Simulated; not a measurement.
# HfN: symmetry broken, then relaxed, part 2 of 2

The task, for HfN: disturb the structure and relax it again and break the symmetry and see whether a relaxation comes back.

DFT PBEsol, scalar-relativistic, plane waves, PAW. The steps go on from the part before.

## 7. Single point of the disturbed structure

input.yaml

```yaml
crystal:
  lattice:
    - [0.0, 2.4335341244, 2.4335341244]
    - [2.4335341244, 0.0, 2.4335341244]
    - [2.4335341244, 2.4335341244, 0.0]
  atoms:
    - { symbol: Hf, position: [0.0144331127, -0.0825473935, 0.014644193] }
    - { symbol: "N", position: [0.7355668873, 0.8325473935, 0.735355807] }
basis:
  ecutwfc: 420
kpoints:
  mp_grid: { grid: [12, 12, 12] }
hamiltonian:
  xc: pbesol
scf:
  occupations: { method: gaussian, width: 0.15 }
output:
  forces: true
  stress: true
  eigenvalues: true
```

Started as:

```
> dft run input.yaml --threads 2 --pin off --max-ram 5120MiB --backend cpu --events-out ev --progress --plain --runs-dir out
```

Standard output:

```text
Warning: RAYON_NUM_THREADS=2 ignored (pool sized by the plan → 2); use --threads N
Engine: dft, x86_64-unknown-linux-gnu
Pseudopotentials: kind: paw
Pseudopotential: Hf, paw, valence charge 26, recommended cutoff 420 eV (normal), Hf.paw
Pseudopotential: N, paw, valence charge 5, recommended cutoff 420 eV (normal), N.paw
Functional definition: PBEsol
  exchange = pbesol_x
  correlation = pbesol_c
Crystal: 2 atoms, lattice volume = 28.823 Å³
Basis set: ecut = 420 eV, 537 PW (Γ), exchange–correlation on 48×48×48 points (8 copies of the dense FFT grid, shifted against one another)
Bands: 20, of which v1, the nominal top of the filled ones, is band 16 counted from 1 (15 counted from 0)
Symmetry: 1 space group operations
Space group: P1 (ITA 1), of the structure as read, at distance tolerance 3.1e-5 Å
k-points: 868 of 1728 (time reversal used)
Non-local potential: Hf, projectors of the file, l = 0: 3, l = 1: 2, l = 2: 2, l = 3: 3
Non-local potential: N, projectors of the file, l = 0: 2, l = 1: 2, l = 2: 1
PAW form: soft (Blöchl's): semilocal exchange-correlation on the pseudo side does not see the compensation charge
PAW frozen core: Hf, regenerated for the run's functional, and the local potential with it (the file was generated under x = pbe(κ = 0.804, μ = 0.2195149727645171), c = pbe(β = 0.06672455060314922))
PAW frozen core: N, regenerated for the run's functional, and the local potential with it (the file was generated under x = pbe(κ = 0.804, μ = 0.2195149727645171), c = pbe(β = 0.06672455060314922))
PAW one-centre angular grid: Hf, 590 points (default); XC on 64 Gauss nodes
PAW one-centre angular grid: N, 110 points (default); XC on 64 Gauss nodes
Initial density: superposition of atomic densities (neutral atoms: chi_scale 0, normalization atom), corrected by the library's trained network
Initial wavefunctions: pseudopotential atomic-orbital guess
Functional: x = pbesol(κ = 0.804, μ = 0.12345679012345678), c = pbesol(β = 0.046)
SCF iter   1: F=—  HF=-15978.524799 eV  |F-HF|=—  |Δ(HF+E_count)|=         —  Δρ=1.02e-2  dr2=2.51e-2  ethr=1.77e-3  ⟨swp⟩=4.3  Hψ=67186  notcnv=0
preconditioner: auto → Kerker (q_TF=auto, 2.762 Å⁻¹)  [metal: Δε(μ)=0.014 eV  Ē_g=18.225 eV  σ=0.150 eV  W_gap=0.05  n_scr=14 (ndim 8)  ℏωp=37.2 eV  f_vac=0.001  D(μ)=0.92/eV (n_scr^D=8)]
SCF iter   2: F=—  HF=-15978.520376 eV  |F-HF|=—  |Δ(HF+E_count)|=   4.42e-3  Δρ=4.38e-3  dr2=4.96e-3  ethr=8.08e-5  ⟨swp⟩=1.1  Hψ=24432  notcnv=0
SCF iter   3: F=—  HF=-15978.519816 eV  |F-HF|=—  |Δ(HF+E_count)|=   5.60e-4  Δρ=1.87e-3  dr2=1.27e-3  ethr=1.60e-5  ⟨swp⟩=2.1  Hψ=27028  notcnv=0
SCF iter   4: F=—  HF=-15978.519737 eV  |F-HF|=—  |Δ(HF+E_count)|=   7.95e-5  Δρ=8.72e-4  dr2=1.78e-4  ethr=4.10e-6  ⟨swp⟩=2.0  Hψ=30670  notcnv=0
SCF iter   5: F=—  HF=-15978.519512 eV  |F-HF|=—  |Δ(HF+E_count)|=   2.25e-4  Δρ=3.93e-4  dr2=3.17e-5  ethr=5.75e-7  ⟨swp⟩=2.1  Hψ=30851  notcnv=0
SCF iter   6: F=—  HF=-15978.519504 eV  |F-HF|=—  |Δ(HF+E_count)|=   7.85e-6  Δρ=6.39e-5  dr2=8.96e-7  ethr=1.02e-7  ⟨swp⟩=2.5  Hψ=28557  notcnv=0
SCF iter   7: F=—  HF=-15978.519505 eV  |F-HF|=—  |Δ(HF+E_count)|=   2.05e-7  Δρ=1.44e-5  dr2=4.68e-8  ethr=3.23e-10  ⟨swp⟩=4.5  Hψ=79857  notcnv=0
SCF iter   8: F=-15978.519505 eV  HF=-15978.519505 eV  |F-HF|=9.82e-11  |Δ(HF+E_count)|=   4.25e-8  Δρ=3.16e-6  dr2=2.36e-9  ethr=1.51e-10  ⟨swp⟩=4.8  Hψ=64193  notcnv=0
SCF 1 converged in 8 iterations: F = -15978.519505 eV  dr2 = 2.36e-9
SCF converged after 8 iterations
Free energy (F): -15978.519505 eV
Harris-Foulkes:  -15978.519505 eV  (|F-HF|=9.82e-11)
Internal energy: -15978.509149 eV  (E = F + TS)
E sigma→0 (E₀):  -15978.514327 eV
Entropy (-TS):   -0.010356 eV (-5.178 meV/atom)
Fermi energy:    17.830436 eV
--- Per-component energies (eV) ---
  E_band       = 20.880139
  E_kinetic    = 559.464376
  E_local      = -5626.917671  (includes V_loc(G=0)·N_el)
  E_nonlocal   = -1190.545138
  E_hartree    = 2612.792819
  E_xc         = -358.498367
  E_vxc        = -343.653658  (∫ρ·V_xc dr)
  E_paw        = -6931.537706  (= ΣΔE_a)
  E_vpaw       = 1396.947126  (= ΣTr[D̂ρ^β])
  E_aug_tail   = 0.000091  (compensation charges beyond the density's cutoff)
  E_ewald      = -5044.546743
  E_core_change = 1.279190  (= ΣΔE_core)
  E_smearing   = -0.010356  (= −TS)
  E_closure    = -0.000000  (closes the sum)
  Σ components = -15978.519505   (vs F -15978.519505, Δ=0.00e0)
--- Forces (eV/Å), atoms counted from 1 ---
  atom   1  Hf     2.95876288     2.17379040     2.97409184
  atom   2  N     -2.95876189    -2.17380959    -2.97409116
  max |Σ_I F_I| component: 1.92e-5 eV/Å
--- Stress (GPa, compression-positive) ---
       13.029171      18.845030       4.530936
       18.845030      24.534327      18.748262
        4.530936      18.748262      12.969094
  P = ⅓ Tr σ = 16.8442 GPa (168.442 kbar)
--- Band table (eV; the first three rows and the last of 868) ---
  k-point 0: bands = ["-44.0888", "-12.8696", "-12.7037", "-12.7019", "1.8221", "5.9651", "5.9949", "5.9958", "6.0387", "6.0553", "6.1106", "6.1729", "12.2398", "12.4819", "14.1132", "16.8505", "20.2241", "20.3096", "22.3128", "27.4821"]
  k-point 1: bands = ["-44.0871", "-12.8858", "-12.7338", "-12.7058", "1.9259", "5.9672", "5.9937", "5.9970", "6.0371", "6.0544", "6.1071", "6.1772", "12.1525", "12.5744", "14.0417", "17.0667", "20.0903", "20.3631", "22.5666", "27.1110"]
  k-point 2: bands = ["-44.0826", "-12.9477", "-12.7968", "-12.7162", "2.2065", "5.9727", "5.9912", "5.9993", "6.0329", "6.0524", "6.0985", "6.1864", "11.9467", "12.8813", "13.8694", "17.5638", "19.7600", "20.6194", "23.1317", "26.2000"]
  k-point 867: bands = ["-44.0626", "-13.5017", "-12.8057", "-12.7623", "3.7877", "5.9711", "5.9844", "5.9981", "6.0497", "6.0522", "6.0550", "6.1023", "12.4110", "13.4481", "14.8644", "17.9920", "18.9316", "20.5823", "22.3702", "22.7773"]
```

Run time: 26 s. Hardware: 2 threads of Intel Xeon Platinum 8259CL at 2.50GHz (Skylake/Cascade Lake), shared host; peak memory 0.82 GiB.

## 8. Relaxation of the disturbed structure

input.yaml, as its differences from that of step 7:

```diff
@@ -20 +20,5 @@
   eigenvalues: true
+relax:
+  adjacent_minimum: "off"
+  f_tol: 0.01
+  max_steps: 80
```

Started as:

```
> dft run input.yaml --threads 2 --pin off --max-ram 5120MiB --backend cpu --events-out ev --progress --plain --runs-dir out
```

Standard output:

```text
Warning: output.stress: scf.convergence.dr2_threshold = 1e-7 eV (the SCF's general default) is looser than the 2e-10 eV advised for a printed stress (1e-10 eV for each atom of the cell: 2). What an SCF threshold leaves in a stress goes as its square root, and in the free energy as the threshold itself, and one threshold admits the most on a small cell: of the crystals measured, under no hybrid functional and no lock of the moments, on runs that ended without the residual-converged pass, on stresses that held no estimate of that error, the worst erred by over 100 MPa in a component at 1e-7 eV an atom and by under 5 at 1e-10. Every solve of this run answers to scf.convergence.dr2_threshold, and the tensor of one is reported: a single SCF on the reported geometry and on this run's grids (its basis.xc_grid and basis.ecutrho_ratio typed), with scf.convergence.dr2_threshold at 2e-10 eV or tighter, prints it and tightens no other solve. Else set scf.convergence.dr2_threshold to 2e-10 eV or tighter. The threshold is an SCF's pass mark: one that does not reach it within its budget of iterations ends unconverged, or closes short of it on a stop that the run arms, and scf.convergence.dr2_threshold's page says what that costs each kind of run
Warning: RAYON_NUM_THREADS=2 ignored (pool sized by the plan → 2); use --threads N
Engine: dft, x86_64-unknown-linux-gnu
Pseudopotentials: kind: paw
Pseudopotential: Hf, paw, valence charge 26, recommended cutoff 420 eV (normal), Hf.paw
Pseudopotential: N, paw, valence charge 5, recommended cutoff 420 eV (normal), N.paw
Functional definition: PBEsol
  exchange = pbesol_x
  correlation = pbesol_c
Crystal: 2 atoms, lattice volume = 28.823 Å³
Basis set: ecut = 420 eV, 537 PW (Γ), exchange–correlation on 48×48×48 points (8 copies of the dense FFT grid, shifted against one another)
Bands: 20, of which v1, the nominal top of the filled ones, is band 16 counted from 1 (15 counted from 0)
Symmetry: 1 space group operations
Space group: P1 (ITA 1), of the structure as read, at distance tolerance 3.1e-5 Å
k-points: 868 of 1728 (time reversal used)
Non-local potential: Hf, projectors of the file, l = 0: 3, l = 1: 2, l = 2: 2, l = 3: 3
Non-local potential: N, projectors of the file, l = 0: 2, l = 1: 2, l = 2: 1
PAW form: soft (Blöchl's): semilocal exchange-correlation on the pseudo side does not see the compensation charge
PAW frozen core: Hf, regenerated for the run's functional, and the local potential with it (the file was generated under x = pbe(κ = 0.804, μ = 0.2195149727645171), c = pbe(β = 0.06672455060314922))
PAW frozen core: N, regenerated for the run's functional, and the local potential with it (the file was generated under x = pbe(κ = 0.804, μ = 0.2195149727645171), c = pbe(β = 0.06672455060314922))
PAW one-centre angular grid: Hf, 590 points (default); XC on 64 Gauss nodes
PAW one-centre angular grid: N, 110 points (default); XC on 64 Gauss nodes
Initial density: superposition of atomic densities (neutral atoms: chi_scale 0, normalization atom), corrected by the library's trained network
Initial wavefunctions: pseudopotential atomic-orbital guess
Functional: x = pbesol(κ = 0.804, μ = 0.12345679012345678), c = pbesol(β = 0.046)
SCF iter   1: F=—  HF=-15978.524799 eV  |F-HF|=—  |Δ(HF+E_count)|=         —  Δρ=1.02e-2  dr2=2.51e-2  ethr=1.77e-3  ⟨swp⟩=4.3  Hψ=67186  notcnv=0
preconditioner: auto → Kerker (q_TF=auto, 2.762 Å⁻¹)  [metal: Δε(μ)=0.014 eV  Ē_g=18.225 eV  σ=0.150 eV  W_gap=0.05  n_scr=14 (ndim 8)  ℏωp=37.2 eV  f_vac=0.001  D(μ)=0.92/eV (n_scr^D=8)]
SCF iter   2: F=—  HF=-15978.520376 eV  |F-HF|=—  |Δ(HF+E_count)|=   4.42e-3  Δρ=4.38e-3  dr2=4.96e-3  ethr=8.08e-5  ⟨swp⟩=1.1  Hψ=24432  notcnv=0
SCF iter   3: F=—  HF=-15978.519816 eV  |F-HF|=—  |Δ(HF+E_count)|=   5.60e-4  Δρ=1.87e-3  dr2=1.27e-3  ethr=1.60e-5  ⟨swp⟩=2.1  Hψ=27028  notcnv=0
SCF iter   4: F=—  HF=-15978.519730 eV  |F-HF|=—  |Δ(HF+E_count)|=   8.59e-5  Δρ=8.72e-4  dr2=1.78e-4  ethr=4.10e-6  ⟨swp⟩=2.0  Hψ=30670  notcnv=0
SCF iter   5: F=—  HF=-15978.519507 eV  |F-HF|=—  |Δ(HF+E_count)|=   2.23e-4  Δρ=3.93e-4  dr2=3.17e-5  ethr=5.75e-7  ⟨swp⟩=2.1  Hψ=30851  notcnv=0
SCF iter   6: F=-15978.519504 eV  HF=-15978.519504 eV  |F-HF|=1.50e-9  |Δ(HF+E_count)|=   2.66e-6  Δρ=6.42e-5  dr2=8.96e-7  ethr=8.06e-9  ⟨swp⟩=5.2  Hψ=90081  notcnv=0
SCF 1 converged in 6 iterations: F = -15978.519504 eV  dr2 = 8.96e-7
relax step   1: F+E_penalty+E_count = -15978.51950442 eV  Δ(F+E_penalty+E_count) = +0.000e0 eV  max|allowed force component| = 2.974e0 eV/Å  Δτ_max = 0.0000 Å  (6 SCF iters, dr2 threshold 2.50e-6 eV, accepted)
Initial density: handed on by an earlier stage of this run
Initial wavefunctions: those handed on with the density
iter 1 solved again at ethr=5.85e-4 eV; its pass at ethr=3.10e-3 eV (dr2=1.81e-1 eV) is discarded
SCF iter   1: F=—  HF=-15979.493388 eV  |F-HF|=—  |Δ(HF+E_count)|=         —  Δρ=3.76e-2  dr2=1.82e-1  ethr=5.85e-4  ⟨swp⟩=1.1  Hψ=91760  notcnv=0  defer=57
preconditioner: auto → Kerker (q_TF=auto, 2.762 Å⁻¹)  [metal: Δε(μ)=0.005 eV  Ē_g=18.296 eV  σ=0.150 eV  W_gap=0.02  n_scr=14 (ndim 8)  ℏωp=37.2 eV  f_vac=0.008  D(μ)=0.70/eV (n_scr^D=0)]
SCF iter   2: F=—  HF=-15979.457181 eV  |F-HF|=—  |Δ(HF+E_count)|=   3.62e-2  Δρ=2.05e-2  dr2=5.95e-2  ethr=5.85e-4  ⟨swp⟩=2.0  Hψ=19300  notcnv=0  defer=57
SCF iter   3: F=—  HF=-15979.440608 eV  |F-HF|=—  |Δ(HF+E_count)|=   1.66e-2  Δρ=3.38e-3  dr2=3.30e-3  ethr=1.92e-4  ⟨swp⟩=2.0  Hψ=24267  notcnv=0  defer=62
SCF iter   4: F=—  HF=-15979.439960 eV  |F-HF|=—  |Δ(HF+E_count)|=   6.48e-4  Δρ=1.54e-3  dr2=4.76e-4  ethr=1.06e-5  ⟨swp⟩=2.0  Hψ=30758  notcnv=0  defer=151
SCF iter   5: F=—  HF=-15979.439886 eV  |F-HF|=—  |Δ(HF+E_count)|=   7.44e-5  Δρ=7.41e-4  dr2=1.33e-4  ethr=1.53e-6  ⟨swp⟩=2.4  Hψ=34863  notcnv=0  defer=197
SCF iter   6: F=—  HF=-15979.439823 eV  |F-HF|=—  |Δ(HF+E_count)|=   6.29e-5  Δρ=2.29e-4  dr2=1.65e-5  ethr=3.23e-7  ⟨swp⟩=5.5  Hψ=99088  notcnv=0
SCF iter   7: F=-15979.439820 eV  HF=-15979.439820 eV  |F-HF|=3.85e-7  |Δ(HF+E_count)|=   2.84e-6  Δρ=5.67e-5  dr2=1.01e-6  ethr=5.32e-8  ⟨swp⟩=6.9  Hψ=84583  notcnv=0
SCF 2 converged in 7 iterations: F = -15979.439820 eV  dr2 = 1.01e-6
relax step   2: F+E_penalty+E_count = -15979.43981952 eV  Δ(F+E_penalty+E_count) = -9.203e-1 eV  max|allowed force component| = 1.349e0 eV/Å  Δτ_max = 0.1794 Å  (7 SCF iters, dr2 threshold 1.00e-4 eV, accepted)
SCF iter   1: F=—  HF=-15979.584582 eV  |F-HF|=—  |Δ(HF+E_count)|=         —  Δρ=1.59e-2  dr2=3.58e-2  ethr=8.94e-4  ⟨swp⟩=4.3  Hψ=57525  notcnv=0  defer=117
preconditioner: auto → Kerker (q_TF=auto, 2.762 Å⁻¹)  [metal: Δε(μ)=0.079 eV  Ē_g=18.375 eV  σ=0.150 eV  W_gap=0.27  n_scr=14 (ndim 8)  ℏωp=37.2 eV  f_vac=0.009  D(μ)=0.98/eV (n_scr^D=8)]
SCF iter   2: F=—  HF=-15979.575485 eV  |F-HF|=—  |Δ(HF+E_count)|=   9.10e-3  Δρ=8.67e-3  dr2=1.28e-2  ethr=1.15e-4  ⟨swp⟩=1.0  Hψ=24310  notcnv=0  defer=111
SCF iter   3: F=—  HF=-15979.570642 eV  |F-HF|=—  |Δ(HF+E_count)|=   4.84e-3  Δρ=1.15e-3  dr2=2.96e-4  ethr=4.12e-5  ⟨swp⟩=2.0  Hψ=27027  notcnv=0  defer=111
SCF iter   4: F=—  HF=-15979.570624 eV  |F-HF|=—  |Δ(HF+E_count)|=   1.85e-5  Δρ=4.88e-4  dr2=5.67e-5  ethr=3.23e-7  ⟨swp⟩=6.5  Hψ=103668  notcnv=0
SCF iter   5: F=—  HF=-15979.570610 eV  |F-HF|=—  |Δ(HF+E_count)|=   1.38e-5  Δρ=1.61e-4  dr2=8.41e-6  ethr=1.83e-7  ⟨swp⟩=7.2  Hψ=89516  notcnv=0
SCF iter   6: F=-15979.570604 eV  HF=-15979.570607 eV  |F-HF|=3.32e-6  |Δ(HF+E_count)|=   2.97e-6  Δρ=9.24e-5  dr2=2.65e-6  ethr=2.71e-8  ⟨swp⟩=6.3  Hψ=81980  notcnv=0
SCF 3 converged in 6 iterations: F = -15979.570604 eV  dr2 = 2.65e-6
relax step   3: F+E_penalty+E_count = -15979.57060363 eV  Δ(F+E_penalty+E_count) = -1.308e-1 eV  max|allowed force component| = 2.390e-2 eV/Å  Δτ_max = 0.0700 Å  (6 SCF iters, dr2 threshold 1.00e-4 eV, accepted)
iter 1 solved again at ethr=8.54e-9 eV; its pass at ethr=3.10e-3 eV (dr2=2.65e-6 eV) is discarded
SCF iter   1: F=—  HF=-15979.570603 eV  |F-HF|=—  |Δ(HF+E_count)|=         —  Δρ=9.24e-5  dr2=2.65e-6  ethr=8.54e-9  ⟨swp⟩=1.0  Hψ=55819  notcnv=0
preconditioner: auto → Kerker (q_TF=auto, 2.762 Å⁻¹)  [metal: Δε(μ)=0.095 eV  Ē_g=18.387 eV  σ=0.150 eV  W_gap=0.32  n_scr=14 (ndim 8)  ℏωp=37.2 eV  f_vac=0.009  D(μ)=0.98/eV (n_scr^D=8)]
SCF iter   2: F=—  HF=-15979.570606 eV  |F-HF|=—  |Δ(HF+E_count)|=   2.56e-6  Δρ=5.29e-5  dr2=1.01e-6  ethr=8.54e-9  ⟨swp⟩=2.0  Hψ=30532  notcnv=0
SCF iter   3: F=—  HF=-15979.570606 eV  |F-HF|=—  |Δ(HF+E_count)|=   1.12e-7  Δρ=3.93e-5  dr2=5.84e-7  ethr=3.25e-9  ⟨swp⟩=2.0  Hψ=23204  notcnv=0
SCF iter   4: F=—  HF=-15979.570606 eV  |F-HF|=—  |Δ(HF+E_count)|=   2.36e-8  Δρ=1.98e-5  dr2=1.44e-7  ethr=1.88e-9  ⟨swp⟩=1.1  Hψ=17236  notcnv=0
SCF iter   5: F=-15979.570606 eV  HF=-15979.570606 eV  |F-HF|=6.40e-10  |Δ(HF+E_count)|=   9.01e-9  Δρ=4.30e-6  dr2=6.83e-9  ethr=3.23e-10  ⟨swp⟩=4.3  Hψ=63218  notcnv=0
SCF 4 converged in 5 iterations: F = -15979.570606 eV  dr2 = 6.83e-9
relax step   4: F+E_penalty+E_count = -15979.57060587 eV  Δ(F+E_penalty+E_count) = -2.238e-6 eV  max|allowed force component| = 2.416e-2 eV/Å  Δτ_max = 0.0000 Å  (5 SCF iters, accepted)
SCF iter   1: F=—  HF=-15979.570664 eV  |F-HF|=—  |Δ(HF+E_count)|=         —  Δρ=3.61e-4  dr2=1.92e-5  ethr=5.68e-7  ⟨swp⟩=2.0  Hψ=41361  notcnv=0
preconditioner: auto → Kerker (q_TF=auto, 2.762 Å⁻¹)  [metal: Δε(μ)=0.110 eV  Ē_g=18.385 eV  σ=0.150 eV  W_gap=0.36  n_scr=14 (ndim 8)  ℏωp=37.2 eV  f_vac=0.008  D(μ)=0.98/eV (n_scr^D=8)]
SCF iter   2: F=—  HF=-15979.570663 eV  |F-HF|=—  |Δ(HF+E_count)|=   1.66e-6  Δρ=1.98e-4  dr2=6.95e-6  ethr=6.18e-8  ⟨swp⟩=1.0  Hψ=24304  notcnv=0
SCF iter   3: F=—  HF=-15979.570660 eV  |F-HF|=—  |Δ(HF+E_count)|=   2.67e-6  Δρ=2.40e-5  dr2=1.19e-7  ethr=2.24e-8  ⟨swp⟩=2.0  Hψ=27045  notcnv=0
SCF iter   4: F=-15979.570660 eV  HF=-15979.570660 eV  |F-HF|=4.85e-9  |Δ(HF+E_count)|=   8.03e-9  Δρ=4.83e-6  dr2=8.45e-9  ethr=3.23e-10  ⟨swp⟩=5.7  Hψ=74920  notcnv=0
SCF 5 converged in 4 iterations: F = -15979.570660 eV  dr2 = 8.45e-9
relax step   5: F+E_penalty+E_count = -15979.57065995 eV  Δ(F+E_penalty+E_count) = -5.408e-5 eV  max|allowed force component| = 2.921e-4 eV/Å  Δτ_max = 0.0016 Å  (4 SCF iters, accepted)
SCF converged after 4 iterations
Free energy (F): -15979.570660 eV
Harris-Foulkes:  -15979.570660 eV  (|F-HF|=4.85e-9)
Internal energy: -15979.559614 eV  (E = F + TS)
E sigma→0 (E₀):  -15979.565137 eV
Entropy (-TS):   -0.011046 eV (-5.523 meV/atom)
Fermi energy:    18.205496 eV
--- Per-component energies (eV) ---
  E_band       = 18.038520
  E_kinetic    = 554.710095
  E_local      = -5584.182135  (includes V_loc(G=0)·N_el)
  E_nonlocal   = -1191.933824
  E_hartree    = 2591.069881
  E_xc         = -357.466014
  E_vxc        = -342.339810  (∫ρ·V_xc dr)
  E_paw        = -6930.167000  (= ΣΔE_a)
  E_vpaw       = 1399.642682  (= ΣTr[D̂ρ^β])
  E_aug_tail   = 0.000091  (compensation charges beyond the density's cutoff)
  E_ewald      = -5062.869897
  E_core_change = 1.279190  (= ΣΔE_core)
  E_smearing   = -0.011046  (= −TS)
  E_closure    = -0.000000  (closes the sum)
  Σ components = -15979.570660   (vs F -15979.570660, Δ=0.00e0)
--- Forces (eV/Å), atoms counted from 1 ---
  atom   1  Hf     0.00025209    -0.00014206     0.00025102
  atom   2  N     -0.00033221     0.00012687    -0.00033093
  max |Σ_I F_I| component: 8.01e-5 eV/Å
--- Stress (GPa, compression-positive) ---
        0.121271       0.001854      -0.000677
        0.001854       0.121272       0.001862
       -0.000677       0.001862       0.121271
  P = ⅓ Tr σ = 0.1213 GPa (1.213 kbar)
--- Band table (eV; the first three rows and the last of 868) ---
  k-point 0: bands = ["-44.1953", "-12.7768", "-12.7768", "-12.7768", "1.8277", "5.8580", "5.8580", "5.8580", "5.9346", "5.9346", "5.9347", "6.0076", "12.6236", "12.6237", "12.6237", "17.5847", "20.4438", "20.4438", "24.9482", "24.9486"]
  k-point 1: bands = ["-44.1937", "-12.8143", "-12.7816", "-12.7816", "1.9150", "5.8584", "5.8599", "5.8599", "5.9315", "5.9315", "5.9347", "6.0113", "12.4663", "12.6776", "12.6777", "17.9628", "20.3209", "20.3209", "24.7536", "25.1272"]
  k-point 2: bands = ["-44.1893", "-12.9151", "-12.7945", "-12.7945", "2.1480", "5.8602", "5.8646", "5.8646", "5.9235", "5.9235", "5.9350", "6.0194", "12.1747", "12.8178", "12.8178", "18.8552", "20.1017", "20.1017", "24.3267", "25.4147"]
  k-point 867: bands = ["-44.1713", "-13.3046", "-12.8470", "-12.8470", "2.9941", "5.8698", "5.8698", "5.8945", "5.9100", "5.9100", "5.9362", "5.9837", "12.4065", "13.2303", "13.2304", "19.7885", "20.9643", "20.9645", "22.4863", "23.5973"]
--- Relaxed structure (5 steps of the walk, 5 accepted, 0 SCFs on fresh bases) ---
  F+E_penalty+E_count = -15979.57065995 eV   max|allowed force component| = 2.921e-4 eV/Å
  atoms:
    - { symbol: Hf, position: [1.290469327594042e-6, -6.625684300705093e-6, 1.268462533807341e-6] }
    - { symbol: N, position: [0.7499987095306725, 0.7500066256843007, 0.7499987315374662] }
```

Wall time 2.2 min (2 threads of Intel Xeon Platinum 8259CL at 2.50GHz (Skylake/Cascade Lake), shared host); peak memory 0.89 GiB.

Relaxation path:

```csv
step,energy from step 1 (eV/cell),largest force component (eV/Å)
1,0.0000,2.9739
2,-0.9203,1.3491
3,-1.0511,0.0239
4,-1.0511,0.0242
5,-1.0512,0.0003
```

Step 1 is the start.

## 9. What came out

What follows sums up all 2 parts.

| quantity | value |
| --- | --- |
| cost of the disturbance (symmetry broken, then relaxed, step 3) | 1.0 meV/atom |
| end of the relaxation, from the reference (symmetry broken, then relaxed, step 3) | +0.0 meV/atom |
| final space group (symmetry broken, then relaxed, step 3) | F-43m (tolerance 0.05 Å; reference F-43m) |
| cost of the disturbance (symmetry broken, then relaxed, step 6) | 525.6 meV/atom |
| end of the relaxation, from the reference (symmetry broken, then relaxed, step 6) | +0.0 meV/atom |
| final space group (symmetry broken, then relaxed, step 6) | F-43m (tolerance 0.05 Å; reference F-43m) |

Symmetry broken, then relaxed, step 3: the relaxation returns to the undisturbed structure, within 1.5 meV/atom: a sign of a true local minimum against this disturbance. Symmetry broken, then relaxed, step 6: the relaxation returns to the undisturbed structure, within 1.5 meV/atom: a sign of a true local minimum against this disturbance. Spin-orbit coupling is left out for Hf. The final runs have no spin polarisation, so a magnetic state may lie lower.
